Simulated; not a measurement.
**GdP: fixed spin moment**

Aim: map the energy of GdP against its total spin moment, held by a constraint, beside free and non-magnetic runs and runs in a field. The runs shown use PAW, LAPW and crystal datasets.

Computed with an electronic-structure code (DFT PBE, with the methods named in each step, unless a step's input says otherwise).

1 further run of the same task is left out (it didn't finish).

### Step 1. The structure to begin with

It takes space group Fm-3m (No. 225, cubic). The conventional cell has a = 5.740 Å, b = 5.740 Å, c = 5.740 Å, α = 90.00°, β = 90.00°, γ = 90.00°. Around Gd (site symmetry m-3m) lie 6 P at 2.87 Å. P (site symmetry m-3m) is surrounded by 6 Gd at 2.87 Å.

Structure file:

```cif
data_structure
_symmetry_space_group_name_H-M 'Fm-3m'
_symmetry_Int_Tables_number 225
_cell_length_a 5.7399
_cell_length_b 5.7399
_cell_length_c 5.7399
_cell_angle_alpha 90.000
_cell_angle_beta 90.000
_cell_angle_gamma 90.000
_cell_volume 189.11
loop_
_atom_site_label
_atom_site_type_symbol
_atom_site_symmetry_multiplicity
_atom_site_Wyckoff_symbol
_atom_site_fract_x
_atom_site_fract_y
_atom_site_fract_z
_atom_site_occupancy
Gd1 Gd 4 a 0.00000 0.00000 0.00000 1
P1 P 4 b 0.50000 0.00000 0.00000 1
```

The file gives the conventional cell by its symmetry; the runs use the cell typed in the input.

Atoms are numbered in the order of the input: Gd1, P2.

### Step 2. Free moments from the typed start, PAW

input.yaml

```yaml
crystal:
  lattice:
    - [0.0, 2.8699375197, 2.8699375197]
    - [2.8699375197, 0.0, 2.8699375197]
    - [2.8699375197, 2.8699375197, 0.0]
  atoms:
    - { symbol: Gd, position: [0.0, 0.0, 0.0], spin: 7.0 }
    - { symbol: P, position: [0.5, 0.5, 0.5] }
magnetization:
  spin_polarized: true
kpoints:
  mp_grid: { grid: [9, 9, 9] }
scf:
  occupations: { method: fermi_dirac, width: 0.05 }
hamiltonian:
  xc: pbe
  pseudopotentials: { kind: paw }
output:
  forces: true
  stress: true
  eigenvalues: true
  populations: true
  dos: { projected: true, de: 0.1, e_range: [-8, 5] }
  write_density: true
  write_potential: true
  elf: true
  volumetric_format: npy
```

Run with:

```sh
$ dft run input.yaml --threads 1 --pin off --max-ram 3072MiB --backend cpu --events-out ev --progress --plain --runs-dir out
```

Log:

```text
Gd: projections on atomic orbitals take those of the free atom [Kr 4d10] 4f7 5s2 5p6 5d1 6s2, of charge +0.00 (hamiltonian.pseudopotentials.projection_atoms); the dataset's partial waves leave at most 2.5e-4 of an orbital's norm unspanned inside its sphere
Engine: dft
Pseudopotentials: kind: paw
Pseudopotential: Gd, paw, valence charge 18, recommended cutoff 420 eV (normal)
Pseudopotential: P, paw, valence charge 5, recommended cutoff 420 eV (normal)
Functional definition: PBE
  parameter kappa = 0.804
  parameter beta = 0.06672455060314922
  exchange = pbe_x(kappa = kappa, mu = beta*pi^2/3)
  correlation = pbe_c(beta = beta)
Crystal: 2 atoms, lattice volume = 47.277 Å³
Basis set: ecut = 420 eV, 941 PW (Γ), exchange–correlation on 60×60×60 points (8 copies of the dense FFT grid, shifted against one another)
Bands: 19, of which v1, the nominal top of the filled ones, is band 12 counted from 1 (11 counted from 0)
Symmetry: 48 space group operations
Space group: Fm-3m (ITA 225), of the structure as read, at distance tolerance 3.6e-5 Å
Magnetic group: BNS 225.116 (UNI 1618), of the structure as read, at distance tolerance 3.6e-5 Å
k-points: 35 of 729
Non-local potential: Gd, projectors of the file, l = 0: 3, l = 1: 2, l = 2: 2, l = 3: 3
Non-local potential: P, projectors of the file, l = 0: 2, l = 1: 2, l = 2: 2
PAW form: soft (Blöchl's): semilocal exchange-correlation on the pseudo side does not see the compensation charge
PAW one-centre angular grid: Gd, 590 points (default); XC on 64 Gauss nodes
PAW one-centre angular grid: P, 110 points (default); XC on 64 Gauss nodes
Initial density: superposition of atomic densities (chi_scale 0.1, normalization cell, long waves kept (reshape's long-wave potential 0.00 eV rms))
Starting moments: Σ|m| = 7 μB on 1 of 2 sites
Initial wavefunctions: pseudopotential atomic-orbital guess
Functional: x = pbe(κ = 0.804, μ = 0.2195149727645171), c = pbe(β = 0.06672455060314922)
iter 1 solved again at ethr=1.59e-3 eV; its pass at ethr=3.10e-3 eV (dr2=3.66e-1 eV) is discarded
SCF iter   1: F=—  HF=-10090.807033 eV  |F-HF|=—  |Δ(HF+E_count)|=         —  Δρ=2.92e-2 (↑1.77e-2 ↓2.92e-2)  dr2=3.65e-1  dr2_m=1.66e-1  M=6.981 μB ∫|m|=7.004 μB  β_m=0.30  ethr=1.59e-3  ⟨swp⟩=1.0  Hψ=8291  notcnv=0
Mixer restart at iter 1: flushing history
preconditioner: auto → none  [insulator: Δε(μ)=0.178 eV  Ē_g=11.165 eV  σ=0.050 eV  W_gap=0.69  n_scr=14 (ndim 8)  ℏωp=24.7 eV  f_vac=0.000  D(μ)=0.31/eV (n_scr^D=0)  ε∞_Penn≈5.9]
SCF iter   2: F=—  HF=-10090.895549 eV  |F-HF|=—  |Δ(HF+E_count)|=   8.85e-2  Δρ=2.14e-2 (↑1.35e-2 ↓2.14e-2)  dr2=1.01e-1  dr2_m=9.94e-2  M=6.986 μB ∫|m|=7.026 μB  β_m=0.60  ethr=1.59e-3  ⟨swp⟩=2.3  Hψ=2028  notcnv=0
SCF iter   3: F=—  HF=-10091.095705 eV  |F-HF|=—  |Δ(HF+E_count)|=   2.00e-1  Δρ=1.24e-2 (↑3.52e-3 ↓1.24e-2)  dr2=1.46e-1  dr2_m=1.45e-2  M=6.997 μB ∫|m|=7.087 μB  β_m=0.55  ethr=4.39e-4  ⟨swp⟩=2.1  Hψ=2422  notcnv=0
SCF iter   4: F=—  HF=-10091.145838 eV  |F-HF|=—  |Δ(HF+E_count)|=   5.01e-2  Δρ=2.97e-3 (↑2.97e-3 ↓1.65e-3)  dr2=1.95e-3  dr2_m=1.93e-3  M=6.988 μB ∫|m|=7.108 μB  β_m=0.55  ethr=4.39e-4  ⟨swp⟩=3.2  Hψ=3146  notcnv=0
SCF iter   5: F=—  HF=-10091.152490 eV  |F-HF|=—  |Δ(HF+E_count)|=   6.65e-3  Δρ=9.26e-4 (↑9.07e-4 ↓9.26e-4)  dr2=1.18e-3  dr2_m=6.73e-5  M=6.987 μB ∫|m|=7.126 μB  β_m=0.67  ethr=8.48e-6  ⟨swp⟩=2.1  Hψ=2877  notcnv=0
SCF iter   6: F=—  HF=-10091.154623 eV  |F-HF|=—  |Δ(HF+E_count)|=   2.13e-3  Δρ=4.91e-4 (↑1.34e-4 ↓4.91e-4)  dr2=1.19e-4  dr2_m=2.96e-5  M=6.986 μB ∫|m|=7.133 μB  β_m=0.74  ethr=5.11e-6  ⟨swp⟩=2.8  Hψ=2327  notcnv=0
SCF iter   7: F=—  HF=-10091.155030 eV  |F-HF|=—  |Δ(HF+E_count)|=         —  Δρ=4.47e-5 (↑4.01e-5 ↓4.47e-5)  dr2=3.10e-7  dr2_m=6.72e-7  M=6.986 μB ∫|m|=7.138 μB  β_m=0.74  ethr=5.18e-7  ⟨swp⟩=2.1  Hψ=2394  notcnv=0
Mixer restart at iter 7: flushing history
SCF iter   8: F=—  HF=-10091.155031 eV  |F-HF|=—  |Δ(HF+E_count)|=   1.06e-6  Δρ=2.08e-5 (↑1.69e-5 ↓2.08e-5)  dr2=2.38e-7  dr2_m=1.14e-7  M=6.986 μB ∫|m|=7.138 μB  β_m=0.81  ethr=1.35e-9  ⟨swp⟩=3.1  Hψ=2313  notcnv=0
SCF iter   9: F=—  HF=-10091.155031 eV  |F-HF|=—  |Δ(HF+E_count)|=   4.46e-7  Δρ=1.24e-5 (↑1.24e-5 ↓8.52e-6)  dr2=2.03e-7  dr2_m=1.54e-8  M=6.986 μB ∫|m|=7.139 μB  β_m=0.67  ethr=1.04e-9  ⟨swp⟩=2.3  Hψ=2169  notcnv=0
iter 10 met the thresholds in force, and the SCF goes on: an eigenvalue changes by 0.63 meV, over its tolerance of 0.50 meV (output.eigenvalues, Limitations)
SCF iter  10: F=-10091.155031 eV  HF=-10091.155031 eV  |F-HF|=4.68e-9  |Δ(HF+E_count)|=   6.42e-8  Δρ=4.16e-6 (↑3.37e-6 ↓4.16e-6)  dr2=8.06e-9  dr2_m=3.96e-9  M=6.986 μB ∫|m|=7.139 μB  β_m=0.68  ethr=4.35e-10  ⟨swp⟩=9.0  Hψ=10064  notcnv=0
SCF iter  11: F=-10091.155031 eV  HF=-10091.155031 eV  |F-HF|=8.40e-10  |Δ(HF+E_count)|=   4.02e-9  Δρ=1.55e-6 (↑1.19e-6 ↓1.55e-6)  dr2=1.51e-10  dr2_m=7.89e-10  M=6.986 μB ∫|m|=7.139 μB  ethr=3.50e-11  ⟨swp⟩=6.1  Hψ=7022  notcnv=0
SCF 1 converged in 11 iterations: F = -10091.155031 eV  dr2 = 1.51e-10
SCF converged after 11 iterations
an eigenvalue changed by more than its tolerance at an iteration that met the thresholds in force, so the SCF went on 1 time: the last check found none over its tolerance
Magnetization: 6.9861 μB (14.9931 up, 8.0069 down)
Absolute magnetization: 7.1388 μB (∫|ρ↑−ρ↓|, with the PAW one-centre terms)
Spin contamination: 0.0294 ħ² per cell (⟨S²⟩ above its minimum at these occupations)
Per-site moments (μB) at R_I (Å): [(6.9353300190799185, 1.18384922687625), (-0.07366185603580223, 1.18384922687625)]
Free energy (F): -10091.155031 eV
Harris-Foulkes:  -10091.155031 eV  (|F-HF|=8.40e-10)
Internal energy: -10091.153930 eV  (E = F + TS)
E sigma→0 (E₀):  -10091.154481 eV
Entropy (-TS):   -0.001101 eV (-0.550 meV/atom)
Fermi energy:    10.948398 eV
--- Per-component energies (eV) ---
  E_band       = -16.954443
  E_kinetic    = 473.942812
  E_local      = -2252.258387  (includes V_loc(G=0)·N_el)
  E_nonlocal   = 322.012445
  E_hartree    = 932.737085
  E_xc         = -296.159536
  E_vxc        = -315.483213  (∫ρ·V_xc dr)
  E_paw        = -7018.275324  (= ΣΔE_a)
  E_vpaw       = -110.642674  (= ΣTr[D̂ρ^β])
  E_aug_tail   = 0.000003  (compensation charges beyond the density's cutoff)
  E_ewald      = -2253.153029
  E_smearing   = -0.001101  (= −TS)
  E_closure    = -0.000000  (closes the sum)
  Σ components = -10091.155031   (vs F -10091.155031, Δ=0.00e0)
--- Forces (eV/Å), atoms counted from 1 ---
  atom   1  Gd    -0.00000000     0.00000000     0.00000000
  atom   2  P      0.00000000    -0.00000000    -0.00000000
  max |Σ_I F_I| component: 2.89e-30 eV/Å
--- Stress (GPa, compression-positive) ---
       -0.292474       0.000000      -0.000000
       -0.000000      -0.292474       0.000000
       -0.000000      -0.000000      -0.292474
  P = ⅓ Tr σ = -0.2925 GPa (-2.925 kbar)
--- Band table (eV; the first three rows and the last of 70) ---
  k-point 0 ↑: bands = ["-33.5506", "-10.8682", "-10.8682", "-10.8682", "0.7364", "6.8124", "6.8124", "6.8124", "6.8669", "6.9488", "6.9488", "6.9488", "11.6389", "11.6389", "11.6389", "12.2890", "12.2890", "12.2890", "13.0572"]
  k-point 1 ↑: bands = ["-33.5490", "-10.9035", "-10.8716", "-10.8716", "0.8922", "6.8060", "6.8224", "6.8224", "6.8708", "6.9415", "6.9415", "6.9491", "10.5604", "10.8754", "10.8754", "12.5668", "12.5668", "12.7396", "13.9837"]
  k-point 2 ↑: bands = ["-33.5450", "-10.9911", "-10.8800", "-10.8800", "1.3162", "6.7903", "6.8511", "6.8511", "6.8811", "6.9245", "6.9245", "6.9498", "9.1043", "9.9557", "9.9557", "13.1100", "13.1668", "13.1668", "15.5773"]
  k-point 34 ↓: bands = ["-30.4681", "-8.8766", "-8.8256", "-8.7536", "2.0192", "8.5818", "9.2076", "9.2278", "11.9397", "12.0085", "12.1090", "12.1091", "12.1439", "12.1625", "12.2541", "14.1455", "14.9212", "15.8835", "17.0326"]
--- Löwdin populations: 2 sites ---
  site symbol       q [e]    m [muB]
     0     Gd     17.5762     7.0889
     1      P      5.3857    -0.1059
  spilling = 0.001653 (of n_electrons = 23.000000)
```

Run time: 6.6 s. Hardware: 1 thread of Arm Neoverse V2, shared host; peak memory 0.38 GiB.

Result: total moment 6.99 μB; site moments Gd1 6.94, P2 -0.07 μB; pressure -0.29 GPa; no gap.

States per cell in windows of 1 eV (zero at the Fermi level; grid of 0.10 eV, so sharp peaks spill over the borders):

| from | to | up | down | Gd 4f | P 3p | Gd 5d |
| --- | --- | --- | --- | --- | --- | --- |
| -5 | -4 | 2.70 | 0.00 | 2.59 | 0.07 | 0.02 |
| -4 | -3 | 4.68 | 0.30 | 4.34 | 0.36 | 0.17 |
| -3 | -2 | 0.62 | 0.64 | 0.03 | 0.80 | 0.26 |
| -2 | -1 | 1.62 | 1.75 | 0.08 | 2.12 | 1.07 |
| -1 | 0 | 0.37 | 0.32 | 0.05 | 0.45 | 0.17 |
| 0 | 1 | 0.14 | 0.54 | 0.35 | 0.06 | 0.25 |
| 1 | 2 | 0.37 | 6.58 | 6.29 | 0.12 | 0.45 |
| 2 | 3 | 0.66 | 0.50 | 0.12 | 0.15 | 0.79 |

The fields are shown in the conventional cell of this run's space group, carried over from its grid by interpolation.

Density in a lattice plane of the grid's cell (edges 5.74 and 5.74 Å, at 0.000 of the third edge), which holds Gd and P.

Values in e/Å³, 12 rows by 12 columns:
```
 7.37  3.62  0.53  0.21  0.41  0.67  0.52  0.67  0.41  0.21  0.53  3.63
 0.95  0.53  0.15  0.11  0.21  0.41  0.53  0.41  0.21  0.11  0.15  0.53
 0.28  0.21  0.11  0.08  0.11  0.21  0.28  0.21  0.11  0.08  0.11  0.21
 0.53  0.41  0.21  0.11  0.15  0.53  0.95  0.53  0.15  0.11  0.21  0.41
 0.52  0.67  0.41  0.21  0.53  3.62  7.37  3.63  0.53  0.21  0.41  0.67
 0.05  0.52  0.53  0.28  0.95  7.37 13.69  7.37  0.95  0.28  0.53  0.52
 0.52  0.67  0.41  0.21  0.53  3.63  7.37  3.62  0.53  0.21  0.41  0.67
 0.53  0.41  0.21  0.11  0.15  0.53  0.95  0.53  0.15  0.11  0.21  0.41
 0.28  0.21  0.11  0.08  0.11  0.21  0.28  0.21  0.11  0.08  0.11  0.21
 0.95  0.53  0.15  0.11  0.21  0.41  0.53  0.41  0.21  0.11  0.15  0.53
 7.37  3.63  0.53  0.21  0.41  0.67  0.52  0.67  0.41  0.21  0.53  3.62
13.69  7.37  0.95  0.28  0.53  0.52  0.05  0.52  0.53  0.28  0.95  7.37
```
Columns run along the first of these edges and rows up along the second, over one cell in 12 and 12 even steps from the bottom left corner. Atoms in the plane (fractional): Gd at (0.00, 0.00), Gd at (0.50, 0.50), P at (0.00, 0.50), P at (0.50, 0.00).

ELF in the same plane.

Ten even steps from '0' (0.02) to '9' (0.85):
```
689962379951015997326998
999731379997679997313799
876310268999999986201367
321000246788888764100012
333221112233333221112233
888764200012321000146788
999986201367876310268999
679997313799999731379997
015997326998689962379951
003897326995059962379830
015997326998689962379951
679997313799999731379997
999986201367876310268999
888764100012321000246788
333221112233333221112233
321000146788888764200012
876310268999999986201367
999731379997679997313799
689962379951015997326998
059962379830003897326995
```
Columns run along the first of these edges and rows up along the second, over one cell in 24 and 20 even steps from the bottom left corner. Atoms in the plane (fractional): Gd at (0.00, 0.00), Gd at (0.50, 0.50), P at (0.00, 0.50), P at (0.50, 0.00).

Both are smooth fields of the valence electrons: close to the nuclei they are not physical.

Spin density (up less down) in a lattice plane of the grid's cell (edges 5.74 and 5.74 Å, at 0.000 of the third edge), which holds Gd and P.

Ten even steps from ' ' (-0.02 e/Å³) to '@' (15.40 e/Å³):
```
**==::                                      ::==
....                                          ..
                                                
                                                
                                                
                                                
                                                
                      ......                    
                    ::==**==::                  
                    --##@@##--                  
                    ::==**==::                  
                      ......                    
                                                
                                                
                                                
                                                
                                                
....                                          ..
**==::                                      ::==
@@##--                                      --##
```
Columns run along the first of these edges and rows up along the second, over one cell in 24 and 20 even steps from the bottom left corner. Atoms in the plane (fractional): Gd at (0.00, 0.00), Gd at (0.50, 0.50), P at (0.00, 0.50), P at (0.50, 0.00).

The highest ELF values outside the cores: 0.84 in the shell around P, 0.9 Å from P.

[end of part 1 of 4]
